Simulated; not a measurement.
# TlCuF3 (P4/mmm): test of the smearing width from a Python script

Wanted for TlCuF3 (P4/mmm): a test of the smearing width.

All numbers are computed with an electronic-structure code, driven from Python. Level of theory: DFT r2SCAN, plane waves, PAW.

## (1) The structure

It takes space group P4/mmm (No. 123, tetragonal). Conventional cell: a = 4.091 Å, b = 4.091 Å, c = 4.076 Å, α = 90.00°, β = 90.00°, γ = 90.00°. Around Tl (site symmetry 4/mmm) lie 12 F at 2.89 Å. Around Cu (site symmetry 4/mmm) lie 6 F at 2.04 to 2.05 Å. F (site symmetry 4/mmm) is surrounded by 2 Cu at 2.04 Å and 4 Tl at 2.89 Å. Around F (site symmetry mmm) lie 2 Cu at 2.05 Å and 4 Tl at 2.89 Å.

No structure file is read: the coordinates are typed or built in the script.

## (2) The code

Input file smear_tlcuf3.py:

```python
import logging
import sys

import dft as az
import matplotlib.pyplot as plt

logging.basicConfig(stream=sys.stdout, format='%(levelname)s %(message)s')
log = logging.getLogger('calc')
log.setLevel(logging.INFO)

xtal = (
    az.Lattice.of((4.090517, 0.0, 0.0), (0.0, 4.090517, 0.0), (0.0, 0.0, 4.076329))
    .atom('Tl', (0.5, 0.5, 0.5))
    .atom('Cu', (0.0, 0.0, 0.0))
    .atom('F', (0.0, 0.0, 0.5))
    .atom('F', (0.5, 0.0, 0.0))
    .atom('F', (0.0, 0.5, 0.0))
)

calculation = xtal.calculation().kpoints(5).basis(21 * az.Ha).functional(az.Functional.R2SCAN)

rows = []
for value in [0.5, 0.3, 0.2, 0.1]:
    report = calculation.occupations('fermi_dirac', width=value).run(threads=1, backend='cpu').report
    rows.append((value, report['free_energy_ev'] / len(report['lattice']['sites']), report['n_iterations'], report['n_kpoints']))

log.info('  width (eV)   F/atom (eV)    iterations      k-points')
for row in rows:
    log.info(f'{str(row[0]):>12s}  {row[1]:12.5f}  {row[2]:12d}  {row[3]:12d}')

for row in rows[:-1]:
    shift = 1000 * (row[1] - rows[-1][1])
    log.info(f'{row[0]}: {shift:+.2f} meV/atom' + ('  (within 1 meV)' if abs(shift) < 1 else ''))
plt.figure(figsize=(4.5, 3))
plt.plot([str(row[0]) for row in rows], [1000 * (row[1] - rows[-1][1]) for row in rows], 'o-')
plt.xlabel('width (eV)')
plt.ylabel('F - F(last) (meV/atom)')
plt.tight_layout()
plt.savefig('smear.png', dpi=100)
```

## (3) What the engine is handed

The package turns the script's settings into the engine's input (first run):

```yaml
crystal:
  lattice:
    - [4.090517, 0.0, 0.0]
    - [0.0, 4.090517, 0.0]
    - [0.0, 0.0, 4.076329]
  atoms:
    - { symbol: Tl, position: [0.5, 0.5, 0.5] }
    - { symbol: Cu, position: [0.0, 0.0, 0.0] }
    - { symbol: F, position: [0.0, 0.0, 0.5] }
    - { symbol: F, position: [0.5, 0.0, 0.0] }
    - { symbol: F, position: [0.0, 0.5, 0.0] }
basis:
  ecutwfc: 571.4391111657479
kpoints:
  mp_grid:
    grid: [5, 5, 5]
hamiltonian:
  xc: r2scan
scf:
  occupations:
    method: fermi_dirac
    width: 0.5
```

## (4) Launch

Launch:

```bash
$ python smear_tlcuf3.py
```

The program printed:

```text
INFO   width (eV)   F/atom (eV)    iterations      k-points
INFO          0.5   -4104.06302             8            18
INFO          0.3   -4103.97219             8            18
INFO          0.2   -4103.94180             8            18
INFO          0.1   -4103.92459             8            18
INFO 0.5: -138.43 meV/atom
INFO 0.3: -47.60 meV/atom
INFO 0.2: -17.21 meV/atom
```

Run time: 7.9 s. Hardware: 1 thread of AMD EPYC 9R45 (Zen 5), shared host; peak memory 0.61 GiB.

## (5) What changed from run to run

The engine's inputs for the other runs:

Run 2, against run 1:

```diff
@@ -22 +22 @@
-    width: 0.5
+    width: 0.3
```

Run 3, against run 1:

```diff
@@ -22 +22 @@
-    width: 0.5
+    width: 0.2
```

Run 4, against run 1:

```diff
@@ -22 +22 @@
-    width: 0.5
+    width: 0.1
```

## (6) The engine's runs

The 4 runs, in the order started:

```tsv
run	width (eV)	energy from run 4 (meV/atom)	the same at zero width (meV/atom)	SCF cycles	CPU time (s)
1	0.5	-138.43	-11.45	8	1.8
2	0.3	-47.60	1.55	8	1.6
3	0.2	-17.21	1.62	8	1.6
4	0.1	0.00	0.00	8	1.6
```

Energies are free energies F = E - TS of the smeared occupations. 

## (7) Outcome

| quantity | value |
| --- | --- |
| runs compared | 4 |
| last run but one, from the last | -17.21 meV/atom |
| within 5 meV/atom of the last run from | no earlier run |

**Reading.** Going from 0.1 to 0.5 eV changes F by -138.4 meV an atom. With this scheme F falls roughly as the square of the width; the report's estimate for zero width (energy_sigma0_ev) moves by only -11.5 meV. The cell holds an odd number of electrons and is run without spin, so a magnetic state may lie lower. The mesh is modest for a metal, so energies can be off by several to tens of meV an atom and pressures by half a GPa or more; differences at equal mesh fare better. Within a few hundredths of an angstrom the cell has the higher group Pm-3m; the lower one is a small distortion. A Fermi-Dirac width this large means warm electrons, whose thermal share enters the free energy. The narrowest width needs the finest mesh, so the last row is no converged reference. Without a Hubbard U or exact exchange, semilocal functionals often make such 3d compounds metallic or too weakly gapped. Spin-orbit coupling, which matters for elements this heavy, is left out. This cell is a computed structure, which may not be the phase found in nature.
